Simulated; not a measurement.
# MnNiO3: relaxation and properties, part 4 of 4

The task, for MnNiO3: find the equilibrium cell and compare with the cell as listed.

DFT PBE, scalar-relativistic, plane waves, PAW. Earlier steps stand in the parts before.

## 5. Changing settings: chi_scale 0.0, accuracy high, ecutwfc left out

Input file input.yaml:

```yaml
crystal:
  lattice:
    - [2.4549767645, 1.4173814958, 4.5270045754]
    - [-2.4549767645, 1.4173814958, 4.5270045754]
    - [0.0, -2.8347629916, 4.5270045754]
  atoms:
    - { symbol: Mn, position: [0.15711607, 0.15711607, 0.15711607], spin: 2.48 }
    - { symbol: Mn, position: [0.84288393, 0.84288393, 0.84288393], spin: 2.48 }
    - { symbol: Ni, position: [0.35272129, 0.35272129, 0.35272129], spin: -1.5 }
    - { symbol: Ni, position: [0.64727871, 0.64727871, 0.64727871], spin: -1.5 }
    - { symbol: O, position: [0.22897412, 0.9459582, 0.5609324] }
    - { symbol: O, position: [0.5609324, 0.22897412, 0.9459582] }
    - { symbol: O, position: [0.9459582, 0.5609324, 0.22897412] }
    - { symbol: O, position: [0.77102588, 0.0540418, 0.4390676] }
    - { symbol: O, position: [0.0540418, 0.4390676, 0.77102588] }
    - { symbol: O, position: [0.4390676, 0.77102588, 0.0540418] }
kpoints:
  mp_grid: { grid: [6, 6, 6] }
hamiltonian:
  xc: pbe
scf:
  occupations: { method: gaussian, width: 0.01 }
  initial_density: { chi_scale: 0.0 }
output:
  forces: true
  eigenvalues: true
  stress: true
magnetization:
  spin_polarized: true
accuracy: high
```

On the command line:

```bash
$ dft run input.yaml --threads 2 --pin off --max-ram 5120MiB --backend cpu --events-out ev --progress --plain --runs-dir out
```

The program printed:

```text
Warning: RAYON_NUM_THREADS=2 ignored (pool sized by the plan → 2); use --threads N
Engine: dft, aarch64-unknown-linux-gnu
Pseudopotentials: kind: paw
Pseudopotential: Mn, paw, valence charge 15, recommended cutoff 420 eV (normal), Mn.paw
Pseudopotential: Ni, paw, valence charge 18, recommended cutoff 420 eV (normal), Ni.paw
Pseudopotential: O, paw, valence charge 6, recommended cutoff 420 eV (normal), O.paw
Functional definition: PBE
  parameter kappa = 0.804
  parameter beta = 0.06672455060314922
  exchange = pbe_x(kappa = kappa, mu = beta*pi^2/3)
  correlation = pbe_c(beta = beta)
Crystal: 10 atoms, lattice volume = 94.514 Å³
Basis set: ecut = 420 eV, 1839 PW (Γ), exchange–correlation on 90×90×90 points (8 copies of the dense FFT grid, shifted against one another)
Bands: 66, of which v1, the nominal top of the filled ones, is band 51 counted from 1 (50 counted from 0)
Symmetry: 6 space group operations
Space group: R-3 (ITA 148), of the structure as read, at distance tolerance 4.6e-5 Å
Magnetic group: BNS 148.17 (UNI 1247), of the structure as read, at distance tolerance 4.6e-5 Å
k-points: 40 of 216
Non-local potential: Mn, projectors of the file, l = 0: 3, l = 1: 2, l = 2: 3, l = 3: 1
Non-local potential: Ni, projectors of the file, l = 0: 3, l = 1: 2, l = 2: 3, l = 3: 1
Non-local potential: O, projectors of the file, l = 0: 2, l = 1: 2, l = 2: 1
PAW form: soft (Blöchl's): semilocal exchange-correlation on the pseudo side does not see the compensation charge
PAW one-centre angular grid: Mn, 590 points (default); XC on 64 Gauss nodes
PAW one-centre angular grid: Ni, 590 points (default); XC on 64 Gauss nodes
PAW one-centre angular grid: O, 110 points (default); XC on 64 Gauss nodes
Initial density: superposition of atomic densities (chi_scale 0, normalization cell)
Starting moments: Σ|m| = 7.96 μB on 4 of 10 sites
Initial wavefunctions: pseudopotential atomic-orbital guess
Functional: x = pbe(κ = 0.804, μ = 0.2195149727645171), c = pbe(β = 0.06672455060314922)
SCF iter   1: F=—  HF=-22888.556447 eV  |F-HF|=—  |Δ(HF+E_count)|=         —  Δρ=1.22e-1 (↑1.11e-1 ↓1.22e-1)  dr2=3.50e1  dr2_m=2.71e0  M=2.000 μB ∫|m|=9.415 μB  β_m=0.30  ethr=3.10e-3  ⟨swp⟩=5.3  Hψ=15788  notcnv=0  defer=109
Mixer restart at iter 1: flushing history
preconditioner: auto → Resta (q_TF=auto, 2.763 Å⁻¹)  ε∞=8.2  [insulator: Δε(μ)=0.478 eV  Ē_g=11.877 eV  σ=0.010 eV  W_gap=1.00  n_scr=32 (ndim 8)  ℏωp=32.0 eV  f_vac=0.002  D(μ)=0.00/eV (n_scr^D=0)  ε∞_Penn≈8.2]
spin=Collinear: Resta preconditioning applied to the charge; magnetization (m = ρ↑ − ρ↓) channel mixes plain (no charge-response kernel on spin).
SCF iter   2: F=—  HF=-22879.349593 eV  |F-HF|=—  |Δ(HF+E_count)|=    9.21e0  Δρ=5.62e-2 (↑5.32e-2 ↓5.62e-2)  dr2=4.71e0  dr2_m=1.21e0  M=2.000 μB ∫|m|=9.223 μB  β_m=0.39  ethr=3.10e-3  ⟨swp⟩=3.0  Hψ=10483  notcnv=0  defer=636
SCF iter   3: F=—  HF=-22878.824659 eV  |F-HF|=—  |Δ(HF+E_count)|=   5.25e-1  Δρ=3.09e-2 (↑3.09e-2 ↓1.62e-2)  dr2=6.37e-1  dr2_m=1.74e-1  M=2.000 μB ∫|m|=8.890 μB  β_m=0.59  ethr=3.10e-3  ⟨swp⟩=2.6  Hψ=8690  notcnv=0  defer=636
SCF iter   4: F=—  HF=-22880.224718 eV  |F-HF|=—  |Δ(HF+E_count)|=    1.40e0  Δρ=1.76e-2 (↑1.76e-2 ↓9.35e-3)  dr2=3.95e-1  dr2_m=2.78e-2  M=2.000 μB ∫|m|=8.661 μB  β_m=0.65  ethr=6.24e-4  ⟨swp⟩=3.0  Hψ=9791  notcnv=0  defer=636
SCF iter   5: F=—  HF=-22880.389481 eV  |F-HF|=—  |Δ(HF+E_count)|=   1.65e-1  Δρ=7.39e-3 (↑6.03e-3 ↓7.39e-3)  dr2=1.48e-1  dr2_m=2.21e-3  M=2.000 μB ∫|m|=8.652 μB  β_m=0.62  ethr=3.88e-4  ⟨swp⟩=2.5  Hψ=10198  notcnv=0  defer=636
SCF iter   6: F=—  HF=-22880.387024 eV  |F-HF|=—  |Δ(HF+E_count)|=   2.46e-3  Δρ=1.86e-3 (↑1.55e-3 ↓1.86e-3)  dr2=1.11e-2  dr2_m=1.43e-4  M=2.000 μB ∫|m|=8.617 μB  β_m=0.81  ethr=1.46e-4  ⟨swp⟩=2.6  Hψ=7870  notcnv=0  defer=636
SCF iter   7: F=—  HF=-22880.390171 eV  |F-HF|=—  |Δ(HF+E_count)|=   3.15e-3  Δρ=1.35e-3 (↑1.23e-3 ↓1.35e-3)  dr2=4.97e-3  dr2_m=1.71e-4  M=2.000 μB ∫|m|=8.631 μB  β_m=0.90  ethr=1.09e-5  ⟨swp⟩=2.2  Hψ=8059  notcnv=0  defer=636
SCF iter   8: F=—  HF=-22880.390740 eV  |F-HF|=—  |Δ(HF+E_count)|=   5.69e-4  Δρ=7.00e-4 (↑7.00e-4 ↓5.58e-4)  dr2=1.11e-3  dr2_m=7.59e-6  M=2.000 μB ∫|m|=8.632 μB  β_m=0.76  ethr=4.88e-6  ⟨swp⟩=2.8  Hψ=9348  notcnv=0  defer=636
SCF iter   9: F=—  HF=-22880.390476 eV  |F-HF|=—  |Δ(HF+E_count)|=   2.64e-4  Δρ=2.06e-4 (↑2.06e-4 ↓1.92e-4)  dr2=1.37e-4  dr2_m=4.38e-7  M=2.000 μB ∫|m|=8.631 μB  β_m=0.88  ethr=1.09e-6  ⟨swp⟩=2.6  Hψ=8698  notcnv=0  defer=636
SCF iter  10: F=—  HF=-22880.390504 eV  |F-HF|=—  |Δ(HF+E_count)|=   2.78e-5  Δρ=8.69e-5 (↑8.69e-5 ↓5.39e-5)  dr2=1.90e-5  dr2_m=4.01e-7  M=2.000 μB ∫|m|=8.631 μB  β_m=0.94  ethr=1.34e-7  ⟨swp⟩=2.0  Hψ=7985  notcnv=0  defer=636
SCF iter  11: F=—  HF=-22880.390506 eV  |F-HF|=—  |Δ(HF+E_count)|=   1.97e-6  Δρ=9.45e-6 (↑9.45e-6 ↓8.13e-6)  dr2=2.46e-7  dr2_m=5.49e-9  M=2.000 μB ∫|m|=8.631 μB  β_m=0.97  ethr=1.86e-8  ⟨swp⟩=2.0  Hψ=7399  notcnv=0  defer=636
SCF iter  12: F=—  HF=-22880.390506 eV  |F-HF|=—  |Δ(HF+E_count)|=   4.28e-7  Δρ=1.52e-5 (↑1.52e-5 ↓1.37e-5)  dr2=7.21e-7  dr2_m=4.66e-9  M=2.000 μB ∫|m|=8.631 μB  β_m=0.97  ethr=2.41e-10  ⟨swp⟩=2.1  Hψ=8087  notcnv=0  defer=636
SCF iter  13: F=—  HF=-22880.390506 eV  |F-HF|=—  |Δ(HF+E_count)|=   1.87e-8  Δρ=3.03e-6 (↑2.78e-6 ↓3.03e-6)  dr2=2.86e-8  dr2_m=8.34e-11  M=2.000 μB ∫|m|=8.631 μB  β_m=0.92  ethr=2.41e-10  ⟨swp⟩=2.0  Hψ=8300  notcnv=0  defer=636
iter 14 met the thresholds in force, and the SCF goes on for the forces or the stress (scf.convergence.dr2_threshold)
SCF iter  14: F=-22880.390506 eV  HF=-22880.390506 eV  |F-HF|=1.15e-8  |Δ(HF+E_count)|=   3.73e-9  Δρ=2.69e-6 (↑2.69e-6 ↓1.44e-6)  dr2=1.24e-8  dr2_m=3.73e-10  M=2.000 μB ∫|m|=8.631 μB  β_m=0.83  ethr=2.80e-11  ⟨swp⟩=9.7  Hψ=22960  notcnv=0
SCF iter  15: F=—  HF=-22880.390506 eV  |F-HF|=—  |Δ(HF+E_count)|=   1.12e-9  Δρ=4.13e-7 (↑4.13e-7 ↓2.49e-7)  dr2=3.06e-10  dr2_m=2.13e-11  M=2.000 μB ∫|m|=8.631 μB  β_m=0.92  ethr=1.21e-11  ⟨swp⟩=2.0  Hψ=5944  notcnv=0
SCF iter  16: F=—  HF=-22880.390506 eV  |F-HF|=—  |Δ(HF+E_count)|=  6.91e-11  Δρ=6.79e-8 (↑6.79e-8 ↓6.07e-8)  dr2=1.61e-11  dr2_m=9.74e-13  M=2.000 μB ∫|m|=8.631 μB  β_m=0.96  ethr=1.00e-12  ⟨swp⟩=1.0  Hψ=5282  notcnv=0
SCF iter  17: F=-22880.390506 eV  HF=-22880.390506 eV  |F-HF|=0.00e0  |Δ(HF+E_count)|=  3.64e-12  Δρ=3.16e-8 (↑3.16e-8 ↓3.13e-8)  dr2=4.16e-12  dr2_m=4.17e-14  M=2.000 μB ∫|m|=8.631 μB  ethr=1.00e-12  ⟨swp⟩=2.0  Hψ=14616  notcnv=0
SCF 1 converged in 17 iterations: F = -22880.390506 eV  dr2 = 4.16e-12
SCF converged after 17 iterations
Magnetization: 2.0000 μB (52.0000 up, 50.0000 down)
Absolute magnetization: 8.6309 μB (∫|ρ↑−ρ↓|, with the PAW one-centre terms)
Spin contamination: 3.2404 ħ² per cell (⟨S²⟩ above its minimum at these occupations)
Per-site moments (μB) at R_I (Å): [(2.260005855721263, 0.7816345693371579), (2.2600058557212637, 0.7816345693371582), (-1.365335312019399, 0.8222441109459195), (-1.3653353120193996, 0.8222441109459194), (-0.07093713430585018, 0.7816345693371584), (-0.0709371343058501, 0.7816345693371582), (-0.07093713430585041, 0.7816345693371582), (-0.07093713430585034, 0.781634569337158), (-0.07093713430585039, 0.7816345693371579), (-0.07093713430585044, 0.7816345693371579)]
Free energy (F): -22880.390506 eV
Harris-Foulkes:  -22880.390506 eV  (|F-HF|=0.00e0)
Internal energy: -22880.390506 eV  (E = F + TS)
E sigma→0 (E₀):  -22880.390506 eV
Fermi energy:    11.969698 eV
--- Per-component energies (eV) ---
  E_band       = -1306.622302
  E_kinetic    = 2202.379595
  E_local      = -14221.196310  (includes V_loc(G=0)·N_el)
  E_nonlocal   = 2046.324751
  E_hartree    = 5789.927000
  E_xc         = -833.599337
  E_vxc        = -1066.817002  (∫ρ·V_xc dr)
  E_paw        = -6801.475413  (= ΣΔE_a)
  E_vpaw       = -1847.183040  (= ΣTr[D̂ρ^β])
  E_aug_tail   = 0.015629  (compensation charges beyond the density's cutoff)
  E_ewald      = -11062.766422
  E_smearing   = -0.000000  (= −TS)
  E_closure    = -0.000000  (closes the sum)
  Σ components = -22880.390506   (vs F -22880.390506, Δ=0.00e0)
--- Forces (eV/Å), atoms counted from 1 ---
  atom   1  Mn     0.00000000    -0.00000000    -0.58310605
  atom   2  Mn    -0.00000000     0.00000000     0.58310605
  atom   3  Ni    -0.00000000     0.00000000     0.37818584
  atom   4  Ni     0.00000000    -0.00000000    -0.37818584
  atom   5  O      0.06989745     0.00572299     0.05844094
  atom   6  O     -0.03990498     0.05767147     0.05844094
  atom   7  O     -0.02999247    -0.06339446     0.05844094
  atom   8  O     -0.06989745    -0.00572299    -0.05844094
  atom   9  O      0.02999247     0.06339446    -0.05844094
  atom  10  O      0.03990498    -0.05767147    -0.05844094
  max |Σ_I F_I| component: 1.04e-16 eV/Å
--- Stress (GPa, compression-positive) ---
       -0.234930      -0.000000      -0.000000
        0.000000      -0.234930      -0.000000
       -0.000000      -0.000000       1.677001
  P = ⅓ Tr σ = 0.4024 GPa (4.024 kbar)
--- Band table (eV; the first three rows and the last of 80) ---
  k-point 0 ↑: bands = ["-90.6109", "-90.6088", "-69.8880", "-69.8737", "-51.0600", "-51.0578", "-51.0320", "-51.0320", "-51.0168", "-51.0168", "-38.6236", "-38.6236", "-38.6143", "-38.5929", "-38.5470", "-38.5470", "-8.1817", "-6.3989", "-6.3743", "-6.3743", "-6.3285", "-6.3285", "4.2214", "5.3059", "5.4210", "5.4210", "5.4283", "5.4283", "6.2591", "6.2591", "6.5741", "6.8986", "6.8986", "7.4208", "8.2284", "8.6542", "8.6542", "9.3214", "9.3551", "9.3551", "9.8069", "9.8938", "9.8938", "10.0451", "10.3582", "10.3582", "10.7177", "10.7177", "11.4482", "11.4482", "11.4575", "11.4629", "12.6282", "12.6282", "12.8252", "12.8252", "14.2264", "14.2264", "14.5519", "14.5519", "16.7927", "20.4475", "22.9012", "23.1577", "23.3619", "23.3619"]
  k-point 1 ↑: bands = ["-90.6108", "-90.6089", "-69.8872", "-69.8746", "-51.0599", "-51.0579", "-51.0322", "-51.0311", "-51.0175", "-51.0165", "-38.6252", "-38.6209", "-38.6119", "-38.5944", "-38.5507", "-38.5455", "-8.0658", "-6.4954", "-6.4147", "-6.3905", "-6.3474", "-6.3162", "4.3482", "5.0820", "5.2247", "5.4057", "5.5374", "5.6652", "6.3214", "6.3677", "6.4242", "6.8592", "7.0713", "7.8430", "8.0558", "8.5929", "8.6629", "8.9129", "9.1114", "9.3442", "9.7402", "9.9427", "10.0008", "10.0404", "10.3677", "10.4205", "10.7855", "10.8584", "11.2696", "11.4150", "11.4326", "11.5024", "12.6726", "12.7132", "12.8659", "12.9981", "14.0894", "14.1538", "14.3798", "14.4445", "17.3088", "20.8146", "22.2311", "22.6834", "22.8895", "23.5112"]
  k-point 2 ↑: bands = ["-90.6105", "-90.6093", "-69.8850", "-69.8767", "-51.0596", "-51.0584", "-51.0327", "-51.0291", "-51.0194", "-51.0160", "-38.6282", "-38.6151", "-38.6050", "-38.5981", "-38.5598", "-38.5426", "-7.7470", "-6.8120", "-6.4777", "-6.4227", "-6.3492", "-6.3108", "4.5477", "4.9401", "5.1710", "5.4035", "5.6493", "5.8283", "6.2206", "6.5352", "6.6463", "6.8494", "7.3065", "7.7395", "8.0661", "8.3046", "8.3876", "8.6093", "8.9239", "9.2306", "9.6784", "9.8253", "10.1758", "10.2710", "10.4178", "10.6530", "10.9364", "10.9715", "11.1074", "11.3186", "11.3413", "11.4230", "12.8750", "12.9420", "13.0672", "13.3447", "13.7225", "13.9049", "14.0342", "14.1840", "18.5032", "20.8220", "21.7265", "22.1345", "22.4933", "23.4864"]
  k-point 39 ↓: bands = ["-92.4081", "-92.4062", "-66.9907", "-66.9746", "-52.8229", "-52.8208", "-52.7744", "-52.7744", "-52.7607", "-52.7607", "-35.8207", "-35.8207", "-35.7703", "-35.7426", "-35.7319", "-35.7319", "-7.7167", "-7.1920", "-6.4689", "-6.4689", "-6.4475", "-6.4475", "5.4925", "5.6479", "5.6872", "5.6872", "5.7506", "5.7506", "6.3229", "6.3229", "6.5694", "6.6445", "6.7751", "6.7751", "8.1680", "8.4624", "8.4624", "8.5741", "8.5741", "8.5973", "10.0681", "10.0681", "10.3030", "10.3030", "10.3219", "10.3997", "11.0607", "11.0607", "11.2466", "11.2466", "12.8974", "13.0426", "13.0426", "13.1758", "13.4913", "13.4913", "14.6160", "14.6160", "15.0473", "15.0473", "19.0057", "19.5067", "22.3555", "23.5258", "23.6369", "23.6369"]
```

It took 28 s on 2 threads of Arm Neoverse V2, shared host; peak memory 0.74 GiB.

```
    run     ending  energy change  pressure (GPa)  gap (eV)  abs. moment (μB)  force (eV/Å)  cycles  time
 step 4  converged              0             0.4      0.93              8.63          0.58      14  26 s
variant  converged   0.0 meV/atom             0.4      0.93              8.63          0.58      17  28 s
```

The changed input (start and accuracy level) leaves the energy the same to the digits printed.

## 6. Summary of results

The summary covers parts 1 to 4.

| quantity | value |
| --- | --- |
| relaxed cell (conventional) | a = 4.909 Å, b = 4.909 Å, c = 13.586 Å, α = 90.00°, β = 90.00°, γ = 120.00° |
| space group (0.01 Å) | R-3 (No. 148) |
| volume | 9.45 Å³/atom |
| formation energy (elements from runs with the same settings, not shown) | -1.35 eV/atom |
| total moment | 2.00 μB/cell |
| listed cell | 3.3 meV/atom above the relaxed cell, 0.4 GPa, gap 0.93 eV |
| step 5, run with chi_scale 0.0, accuracy high, ecutwfc left out (against step 4) | 0.0 meV/atom |

Relaxation left the volume within 0.5 % of the start. The listed cell costs 3.3 meV/atom and carries a pressure of 0.4 GPa at this level.

These are semilocal Kohn-Sham gaps, which aren't the measured quantity. Such gaps usually fall short of the measured ones.
